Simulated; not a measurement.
**Migration of Ru in TiSi2**

How high is the barrier in TiSi2 when Ru trades places with a neighbouring Ti vacancy? Supercell of 24 sites; relaxed ends, then a climbing-image band.

Program: an electronic-structure code. Level of theory: DFT PBE, scalar-relativistic, plane waves, PAW. These are calculated values, not measurements.

2 further runs of the same task are left out: 2 set aside as unsound or not needed.

## (1) The system as given

It takes space group Fddd (No. 70, orthorhombic). Conventional cell: a = 4.808 Å, b = 8.270 Å, c = 8.559 Å, α = 90.00°, β = 90.00°, γ = 90.00°. Ti (site symmetry 222) has 10 Si at 2.56 to 2.79 Å in its first shell of neighbours. Around Si (site symmetry 2) lie 5 Si at 2.53 to 2.80 Å and 5 Ti at 2.56 to 2.79 Å.

Structure file:

```cif
data_structure
_symmetry_space_group_name_H-M 'P 1'
_symmetry_Int_Tables_number 1
_cell_length_a 5.9510
_cell_length_b 4.9085
_cell_length_c 4.7831
_cell_angle_alpha 75.752
_cell_angle_beta 53.077
_cell_angle_gamma 51.171
_cell_volume 85.08
loop_
_atom_site_label
_atom_site_type_symbol
_atom_site_fract_x
_atom_site_fract_y
_atom_site_fract_z
_atom_site_occupancy
Ti1 Ti 0.75000 0.75000 0.75000 1
Ti2 Ti 0.50000 0.50000 0.50000 1
Si1 Si 0.08682 0.41318 0.08682 1
Si2 Si 0.41318 0.08682 0.41318 1
Si3 Si 0.16318 0.83682 0.16318 1
Si4 Si 0.83682 0.16318 0.83682 1
```

It is the result of an earlier relaxation at this level (volume 14.18 Å³/atom; gap on the mesh: none (metal)).

## (2) Relaxing the first end

The supercell's rows are 0 1 1; 1 -2 0; 1 0 -2 in vectors of the relaxed cell. Atom 1 is the Ru that will move.

File input.yaml:

```yaml
crystal:
  lattice:
    - [4.8077378227, 4.1351811257, 4.2795976051]
    - [-4.8077378227, 4.1351811257, -4.2795976051]
    - [-4.8077378227, -4.1351811257, 4.2795976051]
  atoms:
    - { symbol: Ru, position: [0.5, 0.375, 0.375] }
    - { symbol: Ti, position: [0.5, 0.875, 0.875] }
    - { symbol: Ti, position: [0.0, 0.125, 0.625] }
    - { symbol: Ti, position: [0.0, 0.625, 0.125] }
    - { symbol: Ti, position: [0.0, 0.25, 0.25] }
    - { symbol: Ti, position: [0.5, 0.0, 0.5] }
    - { symbol: Ti, position: [0.5, 0.5, 0.0] }
    - { symbol: Si, position: [0.3368244589, 0.9618244589, 0.125] }
    - { symbol: Si, position: [0.3368244589, 0.4618244589, 0.625] }
    - { symbol: Si, position: [0.8368244589, 0.7118244589, 0.375] }
    - { symbol: Si, position: [0.8368244589, 0.2118244589, 0.875] }
    - { symbol: Si, position: [0.6631755411, 0.2881755411, 0.125] }
    - { symbol: Si, position: [0.6631755411, 0.7881755411, 0.625] }
    - { symbol: Si, position: [0.1631755411, 0.0381755411, 0.375] }
    - { symbol: Si, position: [0.1631755411, 0.5381755411, 0.875] }
    - { symbol: Si, position: [0.6631755411, 0.9131755411, 0.25] }
    - { symbol: Si, position: [0.6631755411, 0.4131755411, 0.75] }
    - { symbol: Si, position: [0.1631755411, 0.6631755411, 0.5] }
    - { symbol: Si, position: [0.1631755411, 0.1631755411, 0.0] }
    - { symbol: Si, position: [0.3368244589, 0.5868244589, 0.25] }
    - { symbol: Si, position: [0.3368244589, 0.0868244589, 0.75] }
    - { symbol: Si, position: [0.8368244589, 0.3368244589, 0.5] }
    - { symbol: Si, position: [0.8368244589, 0.8368244589, 0.0] }
basis:
  ecutwfc: 420
  xc_grid: 2
kpoints:
  mp_grid: { grid: [4, 4, 4], shift: [0.5, 0.5, 0.5] }
hamiltonian:
  xc: pbe
scf:
  occupations: { method: gaussian, width: 0.1 }
output:
  forces: true
  stress: false
  eigenvalues: true
  write_density: true
  write_potential: true
  elf: true
  volumetric_format: npy
relax:
  adjacent_minimum: "off"
  f_tol: 0.02
  max_steps: 60
```

Run with:

```sh
$ dft run input.yaml --threads 4 --pin off --max-ram 10240MiB --backend cpu --events-out ev --progress --plain --runs-dir out
```

What it wrote (excerpt; [...] marks lines left out):

```text
Warning: RAYON_NUM_THREADS=4 ignored (pool sized by the plan → 4); use --threads N
[...]
Pseudopotentials: kind: paw
Pseudopotential: Ru, paw, valence charge 16, recommended cutoff 420 eV (normal), Ru.paw
Pseudopotential: Ti, paw, valence charge 12, recommended cutoff 420 eV (normal), Ti.paw
Pseudopotential: Si, paw, valence charge 4, recommended cutoff 420 eV (normal), Si.paw
Functional definition: PBE
[...]
Crystal: 23 atoms, lattice volume = 340.328 Å³
Basis set: ecut = 420 eV, 6643 PW (Γ), exchange–correlation on 108×108×108 points (8 copies of the dense FFT grid, shifted against one another)
Bands: 99, of which v1, the nominal top of the filled ones, is band 76 counted from 1 (75 counted from 0)
[...]
relax step   1: F+E_penalty+E_count = -31058.71106813 eV  Δ(F+E_penalty+E_count) = +0.000e0 eV  max|allowed force component| = 6.759e-1 eV/Å  Δτ_max = 0.0000 Å  (6 SCF iters, dr2 threshold 1.00e-5 eV, accepted)
[...]
relax step   4: F+E_penalty+E_count = -31059.13671812 eV  Δ(F+E_penalty+E_count) = -1.423e-2 eV  max|allowed force component| = 4.972e-2 eV/Å  Δτ_max = 0.0460 Å  (6 SCF iters, dr2 threshold 4.90e-6 eV, accepted)
[...]
relax step   5: F+E_penalty+E_count = -31059.13882799 eV  Δ(F+E_penalty+E_count) = -2.110e-3 eV  max|allowed force component| = 2.451e-2 eV/Å  Δτ_max = 0.0124 Å  (6 SCF iters, accepted)
[...]
SCF iter   3: F=—  HF=-31059.139206 eV  |F-HF|=—  |Δ(HF+E_count)|=   5.68e-5  Δρ=2.54e-5  dr2=3.11e-6  ethr=1.56e-7  ⟨swp⟩=2.0  Hψ=4894  notcnv=0
```

## (3) The output, continued: Ru on a Ti site beside a Ti vacancy, charge +0, atoms relaxed

Output, continued:

```text
SCF iter   4: F=—  HF=-31059.139214 eV  |F-HF|=—  |Δ(HF+E_count)|=   8.12e-6  Δρ=6.93e-6  dr2=2.04e-7  ethr=2.04e-9  ⟨swp⟩=2.0  Hψ=4914  notcnv=0
iter 5 did not close the SCF: its close was put off for the readings that it lacked (scf_convergence_deferred on its scf_iter line)
SCF iter   5: F=-31059.139214 eV  HF=-31059.139214 eV  |F-HF|=2.15e-8  |Δ(HF+E_count)|=   1.81e-8  Δρ=2.47e-6  dr2=3.72e-8  ethr=1.34e-10  ⟨swp⟩=2.7  Hψ=4935  notcnv=0
SCF iter   6: F=-31059.139214 eV  HF=-31059.139214 eV  |F-HF|=5.82e-10  |Δ(HF+E_count)|=   3.03e-9  Δρ=8.03e-7  dr2=4.66e-9  ethr=2.44e-11  ⟨swp⟩=12.0  Hψ=21457  notcnv=0
SCF 6 converged in 6 iterations: F = -31059.139214 eV  dr2 = 4.66e-9
relax step   6: F+E_penalty+E_count = -31059.13921407 eV  Δ(F+E_penalty+E_count) = -3.861e-4 eV  max|allowed force component| = 8.736e-3 eV/Å  Δτ_max = 0.0060 Å  (6 SCF iters, accepted)
SCF converged after 6 iterations
Free energy (F): -31059.139214 eV
Harris-Foulkes:  -31059.139214 eV  (|F-HF|=5.82e-10)
Internal energy: -31059.096592 eV  (E = F + TS)
E sigma→0 (E₀):  -31059.117903 eV
Entropy (-TS):   -0.042622 eV (-1.853 meV/atom)
Fermi energy:    11.954867 eV
--- Per-component energies (eV) ---
  E_band       = -861.647936
  E_kinetic    = 2822.488203
  E_local      = -8992.315433  (includes V_loc(G=0)·N_el)
  E_nonlocal   = 793.441888
  E_hartree    = 3772.894119
  E_xc         = -1677.893329
  E_vxc        = -1745.690502  (∫ρ·V_xc dr)
  E_paw        = -17947.921346  (= ΣΔE_a)
  E_vpaw       = -1285.361577  (= ΣTr[D̂ρ^β])
  E_aug_tail   = 0.000633  (compensation charges beyond the density's cutoff)
  E_ewald      = -9829.791328
  E_smearing   = -0.042622  (= −TS)
  E_closure    = -0.000000  (closes the sum)
  Σ components = -31059.139214   (vs F -31059.139214, Δ=0.00e0)
--- Forces (eV/Å), atoms counted from 1 ---
  atom   1  Ru     0.00483755     0.00008846     0.00257125
  atom   2  Ti     0.00146631    -0.00199712    -0.00873533
  atom   3  Ti    -0.00294430     0.00055786    -0.00445416
  atom   4  Ti     0.00407426    -0.00133286     0.00231368
  atom   5  Ti     0.00059464     0.00141045    -0.00475489
  atom   6  Ti    -0.00502117    -0.00072658     0.00083638
  atom   7  Ti    -0.00079109     0.00264492     0.00064418
  atom   8  Si     0.00247509    -0.00020231     0.00676779
  atom   9  Si    -0.00571395     0.00135142     0.00151890
  atom  10  Si     0.00704730     0.00234561     0.00137304
  atom  11  Si    -0.00180300     0.00044463     0.00099757
  atom  12  Si     0.00185238     0.00243447    -0.00354352
  atom  13  Si    -0.00830064     0.00137403     0.00006930
  atom  14  Si     0.00092027     0.00067299    -0.00037364
  atom  15  Si    -0.00681241    -0.00066280    -0.00505920
  atom  16  Si    -0.00041672    -0.00244697    -0.00159481
  atom  17  Si     0.00091045    -0.00283287     0.00037715
  atom  18  Si    -0.00404159    -0.00146521     0.00605135
  atom  19  Si     0.00472680    -0.00041344     0.00081961
  atom  20  Si    -0.00438027     0.00337923    -0.00427084
  atom  21  Si     0.00514757     0.00129827     0.00228842
  atom  22  Si     0.00049004    -0.00197064     0.00431913
  atom  23  Si     0.00569773    -0.00393326     0.00184988
  max |Σ_I F_I| component: 1.83e-5 eV/Å
--- Band table (eV; the first three rows and the last of 32) ---
  k-point 0: bands = ["-60.8774", "-44.4418", "-44.4342", "-44.4212", "-44.3934", "-44.3832", "-44.3337", "-30.9623", "-30.9058", "-30.8321", "-20.8269", "-20.8049", "-20.7975", "-20.7902", "-20.7834", "-20.7685", "-20.7559", "-20.7484", "-20.7257", "-20.7179", "-20.7001", "-20.6889", "-20.6773", "-20.6644", "-20.6530", "-20.6396", "-20.6169", "-20.6099", "-0.2554", "1.2435", "1.3240", "1.6358", "2.5278", "2.6575", "3.1126", "3.3284", "3.8653", "4.0129", "4.5181", "4.7036", "4.9408", "5.3753", "5.5848", "6.7294", "6.9841", "7.1338", "7.2714", "7.5775", "8.1896", "8.2419", "8.4578", "8.5724", "8.7135", "8.8254", "8.9787", "9.0134", "9.2692", "9.4482", "9.5260", "9.6608", "9.7633", "9.8872", "9.9442", "10.0958", "10.2578", "10.3182", "10.5019", "10.6040", "10.6922", "10.8903", "11.0517", "11.2122", "11.3238", "11.3678", "11.4244", "11.6682", "12.1352", "12.4939", "12.6452", "12.7759", "12.8964", "13.0801", "13.2203", "13.4011", "13.6912", "13.7480", "13.9301", "14.0603", "14.2315", "14.2475", "14.4353", "14.5178", "14.6155", "14.7021", "14.7942", "14.8190", "14.9326", "15.1899", "15.2356"]
  k-point 1: bands = ["-60.8774", "-44.4418", "-44.4343", "-44.4212", "-44.3934", "-44.3832", "-44.3337", "-30.9623", "-30.9058", "-30.8321", "-20.8268", "-20.8048", "-20.7976", "-20.7924", "-20.7825", "-20.7650", "-20.7564", "-20.7477", "-20.7233", "-20.7185", "-20.7071", "-20.6851", "-20.6783", "-20.6654", "-20.6517", "-20.6381", "-20.6182", "-20.6107", "0.3263", "0.4163", "1.2638", "1.3074", "2.7913", "2.8381", "3.4278", "3.4435", "3.6916", "3.8470", "4.4564", "4.6030", "5.6232", "5.7795", "6.2857", "6.3883", "6.9022", "7.0854", "7.1165", "7.1965", "7.5422", "7.7322", "8.2412", "8.3862", "8.6246", "8.8903", "9.0040", "9.2000", "9.3594", "9.4433", "9.5076", "9.6733", "9.7679", "9.8281", "10.0997", "10.1739", "10.2672", "10.3314", "10.5681", "10.7365", "10.8465", "10.8713", "11.0366", "11.2074", "11.3696", "11.4160", "11.5870", "11.7102", "11.8412", "12.1434", "12.5739", "12.7502", "12.8822", "13.1273", "13.2221", "13.4755", "13.7178", "13.8138", "13.9712", "14.1639", "14.2792", "14.3210", "14.4086", "14.4557", "14.5550", "14.6275", "14.7452", "14.8520", "14.9957", "15.1094", "15.2413"]
  k-point 2: bands = ["-60.8774", "-44.4419", "-44.4342", "-44.4212", "-44.3935", "-44.3831", "-44.3337", "-30.9623", "-30.9058", "-30.8321", "-20.8276", "-20.8056", "-20.7994", "-20.7914", "-20.7823", "-20.7612", "-20.7568", "-20.7516", "-20.7207", "-20.7151", "-20.7093", "-20.6863", "-20.6792", "-20.6690", "-20.6474", "-20.6395", "-20.6168", "-20.6101", "-0.2530", "1.2087", "1.3636", "1.6248", "2.5272", "2.6463", "3.1790", "3.3160", "3.8003", "4.0298", "4.5198", "4.7163", "4.9139", "5.4461", "5.4944", "6.7506", "7.0296", "7.1579", "7.2937", "7.5702", "8.1595", "8.2724", "8.4225", "8.6055", "8.6777", "8.7673", "8.9787", "9.0760", "9.2229", "9.4427", "9.5066", "9.6372", "9.7681", "9.9068", "10.0174", "10.1177", "10.2578", "10.4135", "10.4940", "10.5876", "10.6819", "10.8086", "10.8857", "11.0477", "11.3357", "11.3670", "11.6419", "11.8842", "12.0133", "12.2673", "12.4847", "12.8439", "13.0141", "13.1098", "13.3246", "13.4827", "13.7006", "13.9007", "13.9584", "14.0560", "14.2183", "14.2677", "14.3531", "14.5659", "14.6011", "14.6965", "14.7869", "14.8805", "14.9577", "15.1022", "15.1707"]
  k-point 31: bands = ["-60.8774", "-44.4418", "-44.4343", "-44.4212", "-44.3934", "-44.3832", "-44.3337", "-30.9623", "-30.9058", "-30.8321", "-20.8269", "-20.8046", "-20.7991", "-20.7895", "-20.7832", "-20.7681", "-20.7558", "-20.7491", "-20.7257", "-20.7172", "-20.7007", "-20.6893", "-20.6776", "-20.6648", "-20.6525", "-20.6394", "-20.6164", "-20.6095", "-0.2540", "1.2397", "1.3297", "1.6270", "2.5701", "2.6450", "3.1175", "3.3420", "3.8116", "3.9611", "4.5553", "4.6899", "4.9247", "5.3945", "5.5747", "6.7742", "7.0443", "7.1374", "7.3333", "7.5447", "8.1545", "8.2225", "8.4455", "8.5304", "8.6626", "8.8899", "8.9833", "9.1133", "9.2224", "9.3849", "9.4940", "9.6280", "9.7951", "9.8100", "9.9558", "10.0821", "10.2865", "10.4189", "10.5448", "10.6452", "10.7578", "10.8932", "11.0224", "11.1494", "11.2496", "11.3425", "11.6453", "11.7899", "11.9311", "12.1924", "12.6276", "12.6765", "12.9698", "13.1142", "13.3309", "13.4656", "13.7242", "13.8544", "13.9831", "14.1001", "14.1564", "14.2720", "14.4039", "14.4866", "14.5389", "14.6662", "14.7860", "14.8790", "15.0774", "15.1668", "15.2184"]
--- Relaxed structure (6 steps of the walk, 6 accepted, 0 SCFs on fresh bases) ---
  F+E_penalty+E_count = -31059.13921407 eV   max|allowed force component| = 8.736e-3 eV/Å
  atoms:
    - { symbol: Ru, position: [0.5084204109134848, 0.3851156550537841, 0.37971164558886716] }
    - { symbol: Ti, position: [0.5110025716467548, 0.8782234192408678, 0.875726455212505] }
    - { symbol: Ti, position: [0.004084112320491273, 0.1365049338690168, 0.6289962228322771] }
    - { symbol: Ti, position: [-0.0022727043584737927, 0.6224172721324284, 0.13268190722107406] }
    - { symbol: Ti, position: [-0.00892514303261389, 0.24574658521503484, 0.2468033358117044] }
    - { symbol: Ti, position: [0.4946355168685834, -0.006938618635332461, 0.4975733642312394] }
    - { symbol: Ti, position: [0.5024334997619758, 0.505354881853528, -0.0011856566106418346] }
    - { symbol: Si, position: [0.30527903145761337, 0.9247596716250917, 0.09388459818558592] }
    - { symbol: Si, position: [0.3365344916465762, 0.46622612486207227, 0.6239312179439482] }
    - { symbol: Si, position: [0.8360888598125382, 0.7123286003997386, 0.39351468838645276] }
    - { symbol: Si, position: [0.8455237845602862, 0.2200099396094182, 0.8730401071579509] }
    - { symbol: Si, position: [0.656945414350905, 0.2864895836248177, 0.12063356414586816] }
    - { symbol: Si, position: [0.6876692786570218, 0.7947963628550668, 0.6294324207694897] }
    - { symbol: Si, position: [0.162460765040118, 0.03853367216932832, 0.37724410839487305] }
    - { symbol: Si, position: [0.1579491867565634, 0.5468014307820015, 0.8698307005534519] }
    - { symbol: Si, position: [0.6582714663594468, 0.9102143745349529, 0.25011531017120514] }
    - { symbol: Si, position: [0.6509697543348869, 0.4032049545804828, 0.7457562595991806] }
    - { symbol: Si, position: [0.167169617139826, 0.6661797374724043, 0.5071638511629748] }
    - { symbol: Si, position: [0.17055485398081008, 0.16273519236822712, 0.00963246327804539] }
    - { symbol: Si, position: [0.34622393766542503, 0.5917345781334663, 0.2543266255509452] }
    - { symbol: Si, position: [0.3397684333176023, 0.09035865564114051, 0.7500875680485961] }
    - { symbol: Si, position: [0.8232118344580459, 0.3301400211845974, 0.48979217962329047] }
    - { symbol: Si, position: [0.8460010263421333, 0.8390629714278673, 0.0013070627411165222] }
```

It took 3.4 min on 4 threads of Intel Xeon at 2.70GHz, shared host; peak memory 1.6 GiB.

The steps of the relaxation:

```tsv
step	energy from step 1 (eV/cell)	largest force component (eV/Å)
1	0.0000	0.6759
2	-0.3472	0.3318
3	-0.4114	0.1524
4	-0.4257	0.0497
5	-0.4278	0.0245
6	-0.4281	0.0087
```

Step 1 is the start.

Largest move: Si8, 0.26 Å.

For the maps the cell is shifted so that the defect's site lies at its middle.

Density in a lattice plane of the grid's cell (edges 7.65 and 7.65 Å, at 0.495 of the third edge), which holds Ru and Ti.

Ten even steps from ' ' (0.16 e/Å³) to '@' (9.67 e/Å³):
```
**::                                      ..++##
                                            ....
                                                
                                                
                                                
  ..--==::                                      
  ++@@@@==                                      
..**@@%%--            ..::..                    
  ::==::            --##%%++..                  
                  ..**@@@@**::                  
                  ..++##**--                    
                    ..::..                      
                                                
                                                
                                                
                            ::--::              
                          ==%%@@++..            
..                      ..++@@%%==              
**--                      ::==--            ::**
@@==                                      ..**@@
```
Columns run along the first of these edges and rows up along the second, over one cell in 24 and 20 even steps from the bottom left corner. Atoms in the plane (fractional): Ru at (0.49, 0.51), Ti at (0.98, 0.00), Ti at (0.10, 0.63), Ti at (0.61, 0.13).

ELF in the same plane.

Ten even steps from ' ' (0.09) to '@' (0.76):
```
##**..--##%%##**####**++==----++**####--..++##++
==  ..++########%%%%##%%%%%%@@@@@@@@##==  ..==**
  ..--++****##%%%%%%##%%@@@@@@%%%%%%##++::      
----::..::==**##%%##**##%%@@%%##******++==------
..  ..::..  --++******########**++++++++++**++==
  ++%%##**::..--++******++++++++======++**##++::
==**::::##--  ::====--::::::::--====++**####==  
****..==##..  ::--::--++**++--::==++##%%@@%%==..
--**####--  ..--::--##%%##%%++::==**%%@@@@%%==..
  ..::..  ..--::..++%%====%%++--++####%%@@%%++..
--------------::..++%%##%%##----**##****%%##**==
##%%%%##++==--::..--++**++--::==******##%%######
@@@@@@##++------::::::::..::--==++**############
@@@@%%##++------==++==----::....::==++######**##
%%%%%%**++====++******==..    ......::++**####%%
****++++++********##**--  --####**::  --**####**
......--++##%%%%%%%%**..--%%--::##==  ::++==--::
++::  ..++%%@@@@@@%%++..==##..::%%--  --::  ..--
**##--..++%%@@@@@@%%==  ::##%%##==  ::--....####
..##==..**%%%%%%%%##++..  ....    --++--..++**  
```
Columns run along the first of these edges and rows up along the second, over one cell in 24 and 20 even steps from the bottom left corner. Atoms in the plane (fractional): Ru at (0.49, 0.51), Ti at (0.98, 0.00), Ti at (0.10, 0.63), Ti at (0.61, 0.13).

Both are smooth fields of the valence electrons: close to the nuclei they are not physical.

The highest ELF values outside the cores: 0.87 on the Si–Si line, 1.0 Å from Si; 0.83 on the Si–Ti line, 0.9 Å from Si; 0.82 beside Si, off the lines to its neighbours, 0.9 Å from Si.

(Part 1 of 3 ends here.)
